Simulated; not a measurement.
**In2O3: interstitial F**

What does interstitial F do to the electrons of In2O3? The defect is relaxed in a supercell and its densities are compared with the perfect crystal's.

Program: an electronic-structure code. Level of theory: DFT PBE, scalar-relativistic, plane waves, PAW. These are calculated values, not measurements.

### Step 1. The system as given

The structure is trigonal, space group R-3c (No. 167). Conventional cell: a = 5.487 Å, b = 5.487 Å, c = 14.510 Å, α = 90.00°, β = 90.00°, γ = 120.00°. In (site symmetry 3) is surrounded by 6 O at 2.12 to 2.26 Å. O (site symmetry 2) has 4 In at 2.12 to 2.26 Å as nearest neighbours.

Structure file:

```
In O
1.0
    -5.48700   -3.16792    4.83667
     5.48700   -3.16792    4.83667
     0.00000    6.33584    4.83667
In O
16 24
Direct
  0.35731 0.35731 0.35731
  0.85731 0.85731 0.35731
  0.85731 0.35731 0.85731
  0.35731 0.85731 0.85731
  0.14269 0.14269 0.14269
  0.64269 0.64269 0.14269
  0.64269 0.14269 0.64269
  0.14269 0.64269 0.64269
  0.64269 0.64269 0.64269
  0.14269 0.14269 0.64269
  0.14269 0.64269 0.14269
  0.64269 0.14269 0.14269
  0.85731 0.85731 0.85731
  0.35731 0.35731 0.85731
  0.35731 0.85731 0.35731
  0.85731 0.35731 0.35731
  0.60100 0.39900 0.75000
  0.10100 0.89900 0.75000
  0.10100 0.39900 0.25000
  0.60100 0.89900 0.25000
  0.75000 0.60100 0.39900
  0.25000 0.10100 0.39900
  0.25000 0.60100 0.89900
  0.75000 0.10100 0.89900
  0.39900 0.75000 0.60100
  0.89900 0.25000 0.60100
  0.89900 0.75000 0.10100
  0.39900 0.25000 0.10100
  0.39900 0.60100 0.25000
  0.89900 0.10100 0.25000
  0.89900 0.60100 0.75000
  0.39900 0.10100 0.75000
  0.25000 0.39900 0.60100
  0.75000 0.89900 0.60100
  0.75000 0.39900 0.10100
  0.25000 0.89900 0.10100
  0.60100 0.25000 0.39900
  0.10100 0.75000 0.39900
  0.10100 0.25000 0.89900
  0.60100 0.75000 0.89900
```

The runs take a perfect supercell of 40 atoms; the defect goes to fractional position (0.000, 0.500, 0.083).

### Step 2. The perfect supercell

The input, input.yaml:

```yaml
crystal:
  lattice:
    - [-5.487, -3.167921, 4.836667]
    - [5.487, -3.167921, 4.836667]
    - [0.0, 6.335842, 4.836667]
  atoms:
    - { symbol: In, position: [0.35731, 0.35731, 0.35731] }
    - { symbol: In, position: [0.85731, 0.85731, 0.35731] }
    - { symbol: In, position: [0.85731, 0.35731, 0.85731] }
    - { symbol: In, position: [0.35731, 0.85731, 0.85731] }
    - { symbol: In, position: [0.14269, 0.14269, 0.14269] }
    - { symbol: In, position: [0.64269, 0.64269, 0.14269] }
    - { symbol: In, position: [0.64269, 0.14269, 0.64269] }
    - { symbol: In, position: [0.14269, 0.64269, 0.64269] }
    - { symbol: In, position: [0.64269, 0.64269, 0.64269] }
    - { symbol: In, position: [0.14269, 0.14269, 0.64269] }
    - { symbol: In, position: [0.14269, 0.64269, 0.14269] }
    - { symbol: In, position: [0.64269, 0.14269, 0.14269] }
    - { symbol: In, position: [0.85731, 0.85731, 0.85731] }
    - { symbol: In, position: [0.35731, 0.35731, 0.85731] }
    - { symbol: In, position: [0.35731, 0.85731, 0.35731] }
    - { symbol: In, position: [0.85731, 0.35731, 0.35731] }
    - { symbol: O, position: [0.601, 0.399, 0.75] }
    - { symbol: O, position: [0.101, 0.899, 0.75] }
    - { symbol: O, position: [0.101, 0.399, 0.25] }
    - { symbol: O, position: [0.601, 0.899, 0.25] }
    - { symbol: O, position: [0.75, 0.601, 0.399] }
    - { symbol: O, position: [0.25, 0.101, 0.399] }
    - { symbol: O, position: [0.25, 0.601, 0.899] }
    - { symbol: O, position: [0.75, 0.101, 0.899] }
    - { symbol: O, position: [0.399, 0.75, 0.601] }
    - { symbol: O, position: [0.899, 0.25, 0.601] }
    - { symbol: O, position: [0.899, 0.75, 0.101] }
    - { symbol: O, position: [0.399, 0.25, 0.101] }
    - { symbol: O, position: [0.399, 0.601, 0.25] }
    - { symbol: O, position: [0.899, 0.101, 0.25] }
    - { symbol: O, position: [0.899, 0.601, 0.75] }
    - { symbol: O, position: [0.399, 0.101, 0.75] }
    - { symbol: O, position: [0.25, 0.399, 0.601] }
    - { symbol: O, position: [0.75, 0.899, 0.601] }
    - { symbol: O, position: [0.75, 0.399, 0.101] }
    - { symbol: O, position: [0.25, 0.899, 0.101] }
    - { symbol: O, position: [0.601, 0.25, 0.399] }
    - { symbol: O, position: [0.101, 0.75, 0.399] }
    - { symbol: O, position: [0.101, 0.25, 0.899] }
    - { symbol: O, position: [0.601, 0.75, 0.899] }
basis:
  ecutwfc: 420
  fft_grid_basis: typed
kpoints:
  mp_grid: { grid: [3, 3, 3] }
hamiltonian:
  xc: pbe
  pseudopotentials: { kind: paw }
scf:
  occupations: { method: gaussian, width: 0.05 }
output:
  forces: true
  stress: false
  eigenvalues: true
  bader: false
  write_density: true
  volumetric_format: npy
```

On the command line:

```bash
$ dft run input.yaml --threads 4 --pin off --max-ram 10240MiB --backend cpu --events-out ev --progress --plain --runs-dir out
```

What it wrote, cut to the lines that bear on the results:

```text
Warning: RAYON_NUM_THREADS=4 ignored (pool sized by the plan → 4); use --threads N
[...]
Pseudopotentials: kind: paw
Pseudopotential: In, paw, valence charge 13, recommended cutoff 420 eV (normal), In.paw
Pseudopotential: O, paw, valence charge 6, recommended cutoff 420 eV (normal), O.paw
Functional definition: PBE
[...]
Crystal: 40 atoms, lattice volume = 504.437 Å³
Basis set: ecut = 420 eV, 9899 PW (Γ), exchange–correlation on 108×108×108 points (8 copies of the dense FFT grid, shifted against one another)
Bands: 216, of which v1, the nominal top of the filled ones, is band 176 counted from 1 (175 counted from 0)
Symmetry: 48 space group operations
Space group: R-3c (ITA 167), of the structure as read, at distance tolerance 8.0e-5 Å
[...]
SCF iter   6: F=-103185.182030 eV  HF=-103185.182030 eV  |F-HF|=3.67e-8  |Δ(HF+E_count)|=   3.56e-7  Δρ=2.01e-6  dr2=1.97e-8  ethr=2.84e-11  ⟨swp⟩=9.7  Hψ=5344  notcnv=0
[...]
SCF converged after 6 iterations
Free energy (F): -103185.182030 eV
[...]
E sigma→0 (E₀):  -103185.182030 eV
Fermi energy:    9.648022 eV
[...]
--- Forces (eV/Å), atoms counted from 1 ---
  atom   1  In     0.00000000     0.00000000     0.01971586
  atom   2  In     0.00000000     0.00000000     0.01971586
  atom   3  In     0.00000000     0.00000000     0.01971586
  atom   4  In     0.00000000     0.00000000     0.01971586
  atom   5  In    -0.00000000    -0.00000000    -0.01971586
  atom   6  In     0.00000000    -0.00000000    -0.01971586
  atom   7  In     0.00000000    -0.00000000    -0.01971586
  atom   8  In    -0.00000000    -0.00000000    -0.01971586
[...]
--- Band table (eV; the first three rows and the last of 6) ---
[...]
```

Wall time 11 s (4 threads of Arm Neoverse V1, shared host); peak memory 2.5 GiB.

[end of part 1 of 4]
